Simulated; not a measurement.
# Li2S, Li53S27 defect cell, Li55S27 defect cell: relaxing cell and atoms, single point and relaxing the atoms

The task, for Li2S, Li53S27 defect cell, Li55S27 defect cell: 5 runs in a chain (relaxing cell and atoms, single point and relaxing the atoms).

The COD entry's cell or inner coordinates are ideal or old and differ from later refinements, so a difference from it is no clean test against experiment.

Method: DFT PBE, scalar-relativistic, plane waves, PAW.

## (1) The structure to begin with

It takes space group Fm-3m (No. 225, cubic). Conventional cell: a = 5.689 Å, b = 5.689 Å, c = 5.689 Å, α = 90.00°, β = 90.00°, γ = 90.00°. Li (site symmetry -43m) has 4 S at 2.46 Å as nearest neighbours. S (site symmetry m-3m) has 8 Li at 2.46 Å as nearest neighbours.

As a file:

```cif
data_structure
_symmetry_space_group_name_H-M 'Fm-3m'
_symmetry_Int_Tables_number 225
_cell_length_a 5.6890
_cell_length_b 5.6890
_cell_length_c 5.6890
_cell_angle_alpha 90.000
_cell_angle_beta 90.000
_cell_angle_gamma 90.000
_cell_volume 184.12
loop_
_atom_site_label
_atom_site_type_symbol
_atom_site_symmetry_multiplicity
_atom_site_Wyckoff_symbol
_atom_site_fract_x
_atom_site_fract_y
_atom_site_fract_z
_atom_site_occupancy
Li1 Li 8 c 0.25000 0.75000 0.75000 1
S1 S 4 a 0.00000 0.00000 0.00000 1
```

The structure rests on an entry of the Crystallography Open Database; cell or positions may have been set otherwise for this series.

## (2) Relaxing cell and atoms: Li2S, no spin

The input, input.yaml:

```yaml
crystal:
  lattice:
    - [0.0, 2.8445, 2.8445]
    - [2.8445, 0.0, 2.8445]
    - [2.8445, 2.8445, 0.0]
  atoms:
    - { symbol: Li, position: [0.25, 0.25, 0.25] }
    - { symbol: Li, position: [0.75, 0.75, 0.75] }
    - { symbol: S, position: [0.0, 0.0, 0.0] }
scf:
  occupations: { method: gaussian, width: 0.02 }
output:
  forces: true
  stress: true
  eigenvalues: true
  write_density: true
  write_potential: true
  elf: true
  volumetric_format: npy
hamiltonian:
  xc: pbe
kpoints:
  mp_grid: { grid: [8, 8, 8] }
relax:
  f_tol: 0.005
  cell: { stress_tol: 0.02 }
```

The run is started by

```bash
> dft run input.yaml --threads 4 --pin off --max-ram 12288MiB --backend cpu --events-out ev --progress --plain --runs-dir out
```

The program printed:

```text
Warning: RAYON_NUM_THREADS=4 ignored (pool sized by the plan → 4); use --threads N
Engine: dft, x86_64-unknown-linux-gnu
Pseudopotentials: kind: paw
Pseudopotential: Li, paw, valence charge 3, recommended cutoff 420 eV (normal), Li.paw
Pseudopotential: S, paw, valence charge 6, recommended cutoff 420 eV (normal), S.paw
Functional definition: PBE
  parameter kappa = 0.804
  parameter beta = 0.06672455060314922
  exchange = pbe_x(kappa = kappa, mu = beta*pi^2/3)
  correlation = pbe_c(beta = beta)
Crystal: 3 atoms, lattice volume = 46.031 Å³
Basis set: ecut = 420 eV, 893 PW (Γ), exchange–correlation on 54×54×54 points (8 copies of the dense FFT grid, shifted against one another)
Bands: 10, of which v1, the nominal top of the filled ones, is band 6 counted from 1 (5 counted from 0)
Symmetry: 48 space group operations
Space group: Fm-3m (ITA 225), of the structure as read, at distance tolerance 3.6e-5 Å
k-points: 29 of 512
Non-local potential: Li, projectors of the file, l = 0: 3, l = 1: 2, l = 2: 1
Non-local potential: S, projectors of the file, l = 0: 2, l = 1: 2, l = 2: 2
PAW form: soft (Blöchl's): semilocal exchange-correlation on the pseudo side does not see the compensation charge
PAW one-centre angular grid: Li, 110 points (default); XC on 64 Gauss nodes
PAW one-centre angular grid: S, 110 points (default); XC on 64 Gauss nodes
Initial density: superposition of atomic densities (neutral atoms: chi_scale 0, normalization atom), corrected by the library's trained network
Initial wavefunctions: pseudopotential atomic-orbital guess
Functional: x = pbe(κ = 0.804, μ = 0.2195149727645171), c = pbe(β = 0.06672455060314922)
SCF iter   1: F=—  HF=-1315.506227 eV  |F-HF|=—  |Δ(HF+E_count)|=         —  Δρ=3.50e-4  dr2=6.16e-5  ethr=1.77e-3  ⟨swp⟩=5.1  Hψ=1817  notcnv=0
preconditioner: auto → none  [insulator: Δε(μ)=3.389 eV  Ē_g=10.938 eV  σ=0.020 eV  W_gap=1.00  n_scr=8 (ndim 8)  ℏωp=15.5 eV  f_vac=0.002  D(μ)=0.00/eV (n_scr^D=0)  ε∞_Penn≈3.0]
SCF iter   2: F=—  HF=-1315.505818 eV  |F-HF|=—  |Δ(HF+E_count)|=   4.09e-4  Δρ=3.52e-4  dr2=9.26e-5  ethr=5.13e-7  ⟨swp⟩=2.7  Hψ=791  notcnv=0
SCF iter   3: F=—  HF=-1315.505805 eV  |F-HF|=—  |Δ(HF+E_count)|=   1.24e-5  Δρ=1.67e-4  dr2=1.84e-5  ethr=5.13e-7  ⟨swp⟩=2.2  Hψ=377  notcnv=0
SCF iter   4: F=—  HF=-1315.505821 eV  |F-HF|=—  |Δ(HF+E_count)|=   1.57e-5  Δρ=6.81e-5  dr2=3.49e-6  ethr=1.53e-7  ⟨swp⟩=2.0  Hψ=406  notcnv=0
SCF iter   5: F=—  HF=-1315.505820 eV  |F-HF|=—  |Δ(HF+E_count)|=   8.95e-7  Δρ=3.04e-5  dr2=6.95e-7  ethr=2.91e-8  ⟨swp⟩=2.0  Hψ=387  notcnv=0
SCF iter   6: F=-1315.505820 eV  HF=-1315.505820 eV  |F-HF|=6.35e-8  |Δ(HF+E_count)|=   2.02e-7  Δρ=1.06e-5  dr2=8.44e-8  ethr=8.33e-10  ⟨swp⟩=5.4  Hψ=1474  notcnv=0
SCF 1 converged in 6 iterations: F = -1315.505820 eV  dr2 = 8.44e-8
relax step   1: F+E_penalty+E_count = -1315.50582000 eV  Δ(F+E_penalty+E_count) = +0.000e0 eV  max|allowed force component| = 1.079e-17 eV/Å  Δτ_max = 0.0000 Å  P = +0.364 GPa  Ω = 46.031 Å³  (6 SCF iters, dr2 threshold 1.00e-7 eV, accepted)
Crystal: 3 atoms, lattice volume = 46.287 Å³
Initial density: handed on by an earlier stage of this run
Initial wavefunctions: those handed on with the density
iter 1 solved again at ethr=5.25e-8 eV; its pass at ethr=3.10e-3 eV (dr2=6.30e-6 eV) is discarded
SCF iter   1: F=—  HF=-1315.506359 eV  |F-HF|=—  |Δ(HF+E_count)|=         —  Δρ=9.29e-5  dr2=6.13e-6  ethr=5.25e-8  ⟨swp⟩=2.0  Hψ=2123  notcnv=0
preconditioner: auto → none  [insulator: Δε(μ)=3.394 eV  Ē_g=10.913 eV  σ=0.020 eV  W_gap=1.00  n_scr=8 (ndim 8)  ℏωp=15.4 eV  f_vac=0.002  D(μ)=0.00/eV (n_scr^D=0)  ε∞_Penn≈3.0]
SCF iter   2: F=—  HF=-1315.506213 eV  |F-HF|=—  |Δ(HF+E_count)|=   1.47e-4  Δρ=4.87e-5  dr2=1.71e-6  ethr=5.11e-8  ⟨swp⟩=2.8  Hψ=486  notcnv=0
SCF iter   3: F=-1315.506213 eV  HF=-1315.506213 eV  |F-HF|=2.77e-10  |Δ(HF+E_count)|=   4.60e-7  Δρ=5.50e-6  dr2=1.56e-8  ethr=2.50e-9  ⟨swp⟩=6.0  Hψ=1578  notcnv=0
SCF 2 converged in 3 iterations: F = -1315.506213 eV  dr2 = 1.56e-8
relax step   2: F+E_penalty+E_count = -1315.50621298 eV  Δ(F+E_penalty+E_count) = -3.930e-4 eV  max|allowed force component| = 5.243e-17 eV/Å  Δτ_max = 0.0000 Å  P = +0.133 GPa  Ω = 46.287 Å³  energy of the carried Pulay correction = -3.768e-6 eV  (3 SCF iters, dr2 threshold 3.00e-7 eV, accepted)
Crystal: 3 atoms, lattice volume = 46.436 Å³
iter 1 solved again at ethr=1.83e-8 eV; its pass at ethr=3.10e-3 eV (dr2=2.20e-6 eV) is discarded
SCF iter   1: F=—  HF=-1315.506420 eV  |F-HF|=—  |Δ(HF+E_count)|=         —  Δρ=5.39e-5  dr2=2.15e-6  ethr=1.83e-8  ⟨swp⟩=2.0  Hψ=2129  notcnv=0
preconditioner: auto → none  [insulator: Δε(μ)=3.395 eV  Ē_g=10.898 eV  σ=0.020 eV  W_gap=1.00  n_scr=8 (ndim 8)  ℏωp=15.4 eV  f_vac=0.002  D(μ)=0.00/eV (n_scr^D=0)  ε∞_Penn≈3.0]
SCF iter   2: F=—  HF=-1315.506273 eV  |F-HF|=—  |Δ(HF+E_count)|=   1.47e-4  Δρ=2.86e-5  dr2=6.05e-7  ethr=1.79e-8  ⟨swp⟩=3.0  Hψ=468  notcnv=0
SCF iter   3: F=-1315.506273 eV  HF=-1315.506273 eV  |F-HF|=3.83e-10  |Δ(HF+E_count)|=   2.55e-7  Δρ=3.70e-6  dr2=7.32e-9  ethr=3.68e-10  ⟨swp⟩=5.7  Hψ=1506  notcnv=0
SCF 3 converged in 3 iterations: F = -1315.506273 eV  dr2 = 7.32e-9
relax step   3: F+E_penalty+E_count = -1315.50627326 eV  Δ(F+E_penalty+E_count) = -6.028e-5 eV  max|allowed force component| = 6.862e-17 eV/Å  Δτ_max = 0.0000 Å  P = +0.002 GPa  Ω = 46.436 Å³  energy of the carried Pulay correction = -5.944e-6 eV  (3 SCF iters, dr2 threshold 4.42e-8 eV, accepted)
Initial wavefunctions: pseudopotential atomic-orbital guess (no wavefunctions were taken with the density)
iter 1 solved again at ethr=6.29e-7 eV; its pass at ethr=3.10e-3 eV (dr2=7.54e-5 eV) is discarded
SCF iter   1: F=—  HF=-1315.506426 eV  |F-HF|=—  |Δ(HF+E_count)|=         —  Δρ=5.85e-6  dr2=7.38e-9  ethr=6.29e-7  ⟨swp⟩=2.2  Hψ=2556  notcnv=0
eigensolver tolerance schedule: the retry pair's looser diagonalisation over-reported the residual by 10216.82 of it (diagonalisation noise at an unbounded share of the residual, at the tolerance the schedule requests for it); recorded, not acted on — ethr = c·dr2/N_el stays at c = 1.0e-1
preconditioner: auto → none  [insulator: Δε(μ)=3.394 eV  Ē_g=10.898 eV  σ=0.020 eV  W_gap=1.00  n_scr=8 (ndim 8)  ℏωp=15.4 eV  f_vac=0.002  D(μ)=0.00/eV (n_scr^D=0)  ε∞_Penn≈3.0]
SCF iter   2: F=—  HF=-1315.506280 eV  |F-HF|=—  |Δ(HF+E_count)|=   1.47e-4  Δρ=1.80e-6  dr2=7.63e-10  ethr=6.15e-11  ⟨swp⟩=3.2  Hψ=599  notcnv=0
SCF iter   3: F=—  HF=-1315.506280 eV  |F-HF|=—  |Δ(HF+E_count)|=   1.11e-8  Δρ=9.08e-7  dr2=2.21e-10  ethr=6.36e-12  ⟨swp⟩=2.2  Hψ=347  notcnv=0
SCF iter   4: F=—  HF=-1315.506280 eV  |F-HF|=—  |Δ(HF+E_count)|=   3.60e-9  Δρ=1.06e-7  dr2=4.87e-12  ethr=1.84e-12  ⟨swp⟩=2.0  Hψ=400  notcnv=0
SCF iter   5: F=-1315.506280 eV  HF=-1315.506280 eV  |F-HF|=4.55e-12  |Δ(HF+E_count)|=  4.55e-13  Δρ=2.75e-8  dr2=1.33e-13  ethr=1.00e-12  ⟨swp⟩=5.0  Hψ=977  notcnv=0
SCF 4 converged in 5 iterations: F = -1315.506280 eV  dr2 = 1.33e-13
relax step   4: F+E_penalty+E_count = -1315.50627952 eV  Δ(F+E_penalty+E_count) = -6.260e-6 eV  max|allowed force component| = 7.556e-17 eV/Å  Δτ_max = 0.0000 Å  P = +0.002 GPa  Ω = 46.436 Å³  stress off target by 1.67e-3 GPa  SCF on the basis re-selected at this cell (its energy is not comparable with the rows above)  (5 SCF iters)
basis re-selected at this cell: Δ(F+E_penalty+E_count) = -6.260e-6 eV, ΔP = -0.000 GPa vs the last step (what re-selecting the basis moved, of the pressure what is left beyond the Pulay correction that the steps carried, after the strain that the cell walked since its last selection, with what the two solves' SCF thresholds leave and, on support functions, any second-order correction that the steps lacked; it is no measure of the basis error at this ecutwfc). This SCF's stress stands 1.67e-3 GPa from its target on what of the cell is left free (relax.cell.stress_tol is 2.00e-2 GPa) and its largest allowed force component is 7.56e-17 eV/Å (relax.f_tol is 5.00e-3 eV/Å): within both
SCF converged after 5 iterations
Free energy (F): -1315.506280 eV
Harris-Foulkes:  -1315.506280 eV  (|F-HF|=4.55e-12)
Internal energy: -1315.506280 eV  (E = F + TS)
E sigma→0 (E₀):  -1315.506280 eV
Fermi energy:    4.008319 eV
--- Per-component energies (eV) ---
  E_band       = -178.171479
  E_kinetic    = 152.609394
  E_local      = -369.653778  (includes V_loc(G=0)·N_el)
  E_nonlocal   = -38.086165
  E_hartree    = 112.327342
  E_xc         = -120.178330
  E_vxc        = -117.195559  (∫ρ·V_xc dr)
  E_paw        = -642.493123  (= ΣΔE_a)
  E_vpaw       = -30.500112  (= ΣTr[D̂ρ^β])
  E_aug_tail   = 0.000050  (compensation charges beyond the density's cutoff)
  E_ewald      = -410.031670
  E_smearing   = -0.000000  (= −TS)
  E_closure    = 0.000000  (closes the sum)
  Σ components = -1315.506280   (vs F -1315.506280, Δ=0.00e0)
--- Forces (eV/Å), atoms counted from 1 ---
  atom   1  Li     0.00000000     0.00000000     0.00000000
  atom   2  Li    -0.00000000    -0.00000000    -0.00000000
  atom   3  S     -0.00000000    -0.00000000    -0.00000000
  max |Σ_I F_I| component: 3.70e-17 eV/Å
--- Stress (GPa, compression-positive) ---
        0.001672      -0.000000      -0.000000
       -0.000000       0.001672       0.000000
       -0.000000       0.000000       0.001672
  P = ⅓ Tr σ = 0.0017 GPa (0.017 kbar)
--- Band table (eV; the first three rows and the last of 29) ---
  k-point 0: bands = ["-41.8547", "-41.8128", "-8.7020", "2.3115", "2.3115", "2.3115", "6.5570", "8.5287", "8.5287", "8.5287"]
  k-point 1: bands = ["-41.8530", "-41.8143", "-8.6458", "1.7182", "2.2244", "2.2244", "6.9894", "8.7622", "8.7622", "8.8730"]
  k-point 2: bands = ["-41.8482", "-41.8185", "-8.5016", "0.6331", "2.0356", "2.0356", "7.6596", "9.0856", "9.0856", "9.7053"]
  k-point 28: bands = ["-41.8327", "-41.8327", "-8.1364", "0.4943", "0.4943", "0.5673", "7.7805", "9.5852", "11.1524", "11.1524"]
--- Relaxed structure (3 steps of the walk, 3 accepted, 1 SCFs on fresh bases) ---
  F+E_penalty+E_count = -1315.50627952 eV   max|allowed force component| = 7.556e-17 eV/Å   (the final SCF, on the basis selected at the relaxed cell)
  cell:  # Å, volume = 46.4356 Å³
    - [4.020566994706676e-34, 2.8528159373328634, 2.8528159373328634]
    - [2.8528159373328634, 4.1797973707346635e-34, 2.8528159373328634]
    - [2.8528159373328634, 2.8528159373328634, 9.553822561679231e-36]
  atoms:
    - { symbol: Li, position: [0.25, 0.25, 0.25] }
    - { symbol: Li, position: [0.75, 0.75, 0.75] }
    - { symbol: S, position: [-6.100696526538638e-35, -1.5398675240396174e-35, -4.4315271493353883e-35] }
```

Run time: 0.85 s. Hardware: 4 threads of Intel Xeon 6975P-C (Granite Rapids), shared host; peak memory 0.35 GiB.

Step by step:

```csv
step,E - E(step 1) (eV/cell),largest force component (eV/Å),pressure (GPa),volume (Å³)
1,0.0000,0.0000,0.36,46.03
2,-0.0004,0.0000,0.13,46.29
3,-0.0005,0.0000,0.00,46.44
4,-0.0005,0.0000,0.00,46.44
```

Step 1 is the start. Step 4 repeats the geometry before it on a plane-wave basis chosen anew for that cell, so its energy need not be comparable with the rows above.

Lengths and angles in the start's conventional setting:

|  | before | after | change |
| --- | --- | --- | --- |
| a (Å) | 5.689 | 5.706 | +0.3 % |
| b (Å) | 5.689 | 5.706 | +0.3 % |
| c (Å) | 5.689 | 5.706 | +0.3 % |
| volume (Å³/atom) | 15.34 | 15.48 | +0.9 % |
| shortest distance (Å) | 2.463 | 2.471 | +0.3 % |
| space group (0.01 Å) | Fm-3m | Fm-3m | same |

The run keeps the 48 symmetry operations of the start, so it could not have lowered the symmetry.

Axes a, b and c in the maps are those of this run's conventional cell (a, b, c = 5.706, 5.706, 5.706 Å).

Density in a lattice plane of the grid's cell (edges 5.71 and 5.71 Å, at 0.250 of the third edge), which holds Li.

Ten even steps from '0' (0.06 e/Å³) to '9' (7.62 e/Å³):
```
000000000000000000000000
000000000000000000000000
000000000000000000000000
000003530000000003530000
000016961000000016961000
000003530000000003530000
000000000000000000000000
000000000000000000000000
000000000000000000000000
000000000000000000000000
000000000000000000000000
000000000000000000000000
000000000000000000000000
000003530000000003530000
000016961000000016961000
000003530000000003530000
000000000000000000000000
000000000000000000000000
000000000000000000000000
000000000000000000000000
```
Columns run along the first of these edges and rows up along the second, over one cell in 24 and 20 even steps from the bottom left corner. Atoms in the plane (fractional): Li at (0.25, 0.25), Li at (0.75, 0.75), Li at (0.25, 0.75), Li at (0.75, 0.25).

ELF in the same plane.

Ten even steps from '0' (0.01) to '9' (1.00):
```
665420002456665420002456
554200000245554200000245
331001210013331001210013
110028982001110028983001
000059995000000059995000
110038982001110028982001
331001210013331001210013
554200000245554200000245
665420002456665420002456
665421012456665421012456
665420002456665420002456
554200000245554200000245
331001210013331001210013
110028983001110028982001
000059995000000059995000
110028982001110038982001
331001210013331001210013
554200000245554200000245
665420002456665420002456
665421012456665421012456
```
Columns run along the first of these edges and rows up along the second, over one cell in 24 and 20 even steps from the bottom left corner. Atoms in the plane (fractional): Li at (0.25, 0.25), Li at (0.75, 0.75), Li at (0.25, 0.75), Li at (0.75, 0.25).

Both are smooth fields of the valence electrons: close to the nuclei they are not physical.

The highest ELF values outside the cores: 0.87 in the shell around S, 0.9 Å from S.

## (3) Single point

It takes the final geometry of step 2: a supercell is built.

The input, input.yaml:

```yaml
crystal:
  lattice:
    - [0.0, 8.558447812, 8.558447812]
    - [8.558447812, 0.0, 8.558447812]
    - [8.558447812, 8.558447812, 0.0]
  atoms:
    - { symbol: Li, position: [0.0833333333, 0.0833333333, 0.0833333333] }
    - { symbol: Li, position: [0.0833333333, 0.0833333333, 0.4166666667] }
    - { symbol: Li, position: [0.0833333333, 0.0833333333, 0.75] }
    - { symbol: Li, position: [0.0833333333, 0.4166666667, 0.0833333333] }
    - { symbol: Li, position: [0.0833333333, 0.4166666667, 0.4166666667] }
    - { symbol: Li, position: [0.0833333333, 0.4166666667, 0.75] }
    - { symbol: Li, position: [0.0833333333, 0.75, 0.0833333333] }
    - { symbol: Li, position: [0.0833333333, 0.75, 0.4166666667] }
    - { symbol: Li, position: [0.0833333333, 0.75, 0.75] }
    - { symbol: Li, position: [0.4166666667, 0.0833333333, 0.0833333333] }
    - { symbol: Li, position: [0.4166666667, 0.0833333333, 0.4166666667] }
    - { symbol: Li, position: [0.4166666667, 0.0833333333, 0.75] }
    - { symbol: Li, position: [0.4166666667, 0.4166666667, 0.0833333333] }
    - { symbol: Li, position: [0.4166666667, 0.4166666667, 0.4166666667] }
    - { symbol: Li, position: [0.4166666667, 0.4166666667, 0.75] }
    - { symbol: Li, position: [0.4166666667, 0.75, 0.0833333333] }
    - { symbol: Li, position: [0.4166666667, 0.75, 0.4166666667] }
    - { symbol: Li, position: [0.4166666667, 0.75, 0.75] }
    - { symbol: Li, position: [0.75, 0.0833333333, 0.0833333333] }
    - { symbol: Li, position: [0.75, 0.0833333333, 0.4166666667] }
    - { symbol: Li, position: [0.75, 0.0833333333, 0.75] }
    - { symbol: Li, position: [0.75, 0.4166666667, 0.0833333333] }
    - { symbol: Li, position: [0.75, 0.4166666667, 0.4166666667] }
    - { symbol: Li, position: [0.75, 0.4166666667, 0.75] }
    - { symbol: Li, position: [0.75, 0.75, 0.0833333333] }
    - { symbol: Li, position: [0.75, 0.75, 0.4166666667] }
    - { symbol: Li, position: [0.75, 0.75, 0.75] }
    - { symbol: Li, position: [0.25, 0.25, 0.25] }
    - { symbol: Li, position: [0.25, 0.25, 0.5833333333] }
    - { symbol: Li, position: [0.25, 0.25, 0.9166666667] }
    - { symbol: Li, position: [0.25, 0.5833333333, 0.25] }
    - { symbol: Li, position: [0.25, 0.5833333333, 0.5833333333] }
    - { symbol: Li, position: [0.25, 0.5833333333, 0.9166666667] }
    - { symbol: Li, position: [0.25, 0.9166666667, 0.25] }
    - { symbol: Li, position: [0.25, 0.9166666667, 0.5833333333] }
    - { symbol: Li, position: [0.25, 0.9166666667, 0.9166666667] }
    - { symbol: Li, position: [0.5833333333, 0.25, 0.25] }
    - { symbol: Li, position: [0.5833333333, 0.25, 0.5833333333] }
    - { symbol: Li, position: [0.5833333333, 0.25, 0.9166666667] }
    - { symbol: Li, position: [0.5833333333, 0.5833333333, 0.25] }
    - { symbol: Li, position: [0.5833333333, 0.5833333333, 0.5833333333] }
    - { symbol: Li, position: [0.5833333333, 0.5833333333, 0.9166666667] }
    - { symbol: Li, position: [0.5833333333, 0.9166666667, 0.25] }
    - { symbol: Li, position: [0.5833333333, 0.9166666667, 0.5833333333] }
    - { symbol: Li, position: [0.5833333333, 0.9166666667, 0.9166666667] }
    - { symbol: Li, position: [0.9166666667, 0.25, 0.25] }
    - { symbol: Li, position: [0.9166666667, 0.25, 0.5833333333] }
    - { symbol: Li, position: [0.9166666667, 0.25, 0.9166666667] }
    - { symbol: Li, position: [0.9166666667, 0.5833333333, 0.25] }
    - { symbol: Li, position: [0.9166666667, 0.5833333333, 0.5833333333] }
    - { symbol: Li, position: [0.9166666667, 0.5833333333, 0.9166666667] }
    - { symbol: Li, position: [0.9166666667, 0.9166666667, 0.25] }
    - { symbol: Li, position: [0.9166666667, 0.9166666667, 0.5833333333] }
    - { symbol: Li, position: [0.9166666667, 0.9166666667, 0.9166666667] }
    - { symbol: S, position: [0.3333333333, 0.3333333333, 0.3333333333] }
    - { symbol: S, position: [0.3333333333, 0.3333333333, 0.6666666667] }
    - { symbol: S, position: [0.3333333333, 0.3333333333, 0.0] }
    - { symbol: S, position: [0.3333333333, 0.6666666667, 0.3333333333] }
    - { symbol: S, position: [0.3333333333, 0.6666666667, 0.6666666667] }
    - { symbol: S, position: [0.3333333333, 0.6666666667, 0.0] }
    - { symbol: S, position: [0.3333333333, 0.0, 0.3333333333] }
    - { symbol: S, position: [0.3333333333, 0.0, 0.6666666667] }
    - { symbol: S, position: [0.3333333333, 0.0, 0.0] }
    - { symbol: S, position: [0.6666666667, 0.3333333333, 0.3333333333] }
    - { symbol: S, position: [0.6666666667, 0.3333333333, 0.6666666667] }
    - { symbol: S, position: [0.6666666667, 0.3333333333, 0.0] }
    - { symbol: S, position: [0.6666666667, 0.6666666667, 0.3333333333] }
    - { symbol: S, position: [0.6666666667, 0.6666666667, 0.6666666667] }
    - { symbol: S, position: [0.6666666667, 0.6666666667, 0.0] }
    - { symbol: S, position: [0.6666666667, 0.0, 0.3333333333] }
    - { symbol: S, position: [0.6666666667, 0.0, 0.6666666667] }
    - { symbol: S, position: [0.6666666667, 0.0, 0.0] }
    - { symbol: S, position: [0.0, 0.3333333333, 0.3333333333] }
    - { symbol: S, position: [0.0, 0.3333333333, 0.6666666667] }
    - { symbol: S, position: [0.0, 0.3333333333, 0.0] }
    - { symbol: S, position: [0.0, 0.6666666667, 0.3333333333] }
    - { symbol: S, position: [0.0, 0.6666666667, 0.6666666667] }
    - { symbol: S, position: [0.0, 0.6666666667, 0.0] }
    - { symbol: S, position: [0.0, 0.0, 0.3333333333] }
    - { symbol: S, position: [0.0, 0.0, 0.6666666667] }
    - { symbol: S, position: [0.0, 0.0, 0.0] }
scf:
  occupations: { method: gaussian, width: 0.02 }
output:
  forces: true
  stress: true
  eigenvalues: true
hamiltonian:
  xc: pbe
kpoints:
  mp_grid: { grid: [1, 1, 1] }
```

The run is started by

```bash
> dft run input.yaml --threads 4 --pin off --max-ram 12288MiB --backend cpu --events-out ev --progress --plain --runs-dir out
```

The program printed (excerpt; [...] marks lines left out):

```text
[...]
SCF converged after 6 iterations
Free energy (F): -35517.132013 eV
[...]
E sigma→0 (E₀):  -35517.132013 eV
Fermi energy:    4.405110 eV
[...]
--- Forces (eV/Å), atoms counted from 1 ---
  atom   1  Li    -0.00000000    -0.00000000     0.00000000
  atom   2  Li     0.00000000    -0.00000000     0.00000000
  atom   3  Li     0.00000000    -0.00000000     0.00000000
  atom   4  Li     0.00000000     0.00000000     0.00000000
  atom   5  Li     0.00000000     0.00000000     0.00000000
  atom   6  Li     0.00000000     0.00000000     0.00000000
  atom   7  Li     0.00000000    -0.00000000     0.00000000
  atom   8  Li    -0.00000000    -0.00000000     0.00000000
[...]
--- Stress (GPa, compression-positive) ---
        0.309710      -0.000000      -0.000000
       -0.000000       0.309710      -0.000000
        0.000000       0.000000       0.309710
  P = ⅓ Tr σ = 0.3097 GPa (3.097 kbar)
--- Band table (eV) ---
[...]
```

Run time: 2.5 s. Hardware: 4 threads of Intel Xeon 6975P-C (Granite Rapids), shared host; peak memory 1.3 GiB.

(Part 1 of 4 ends here.)
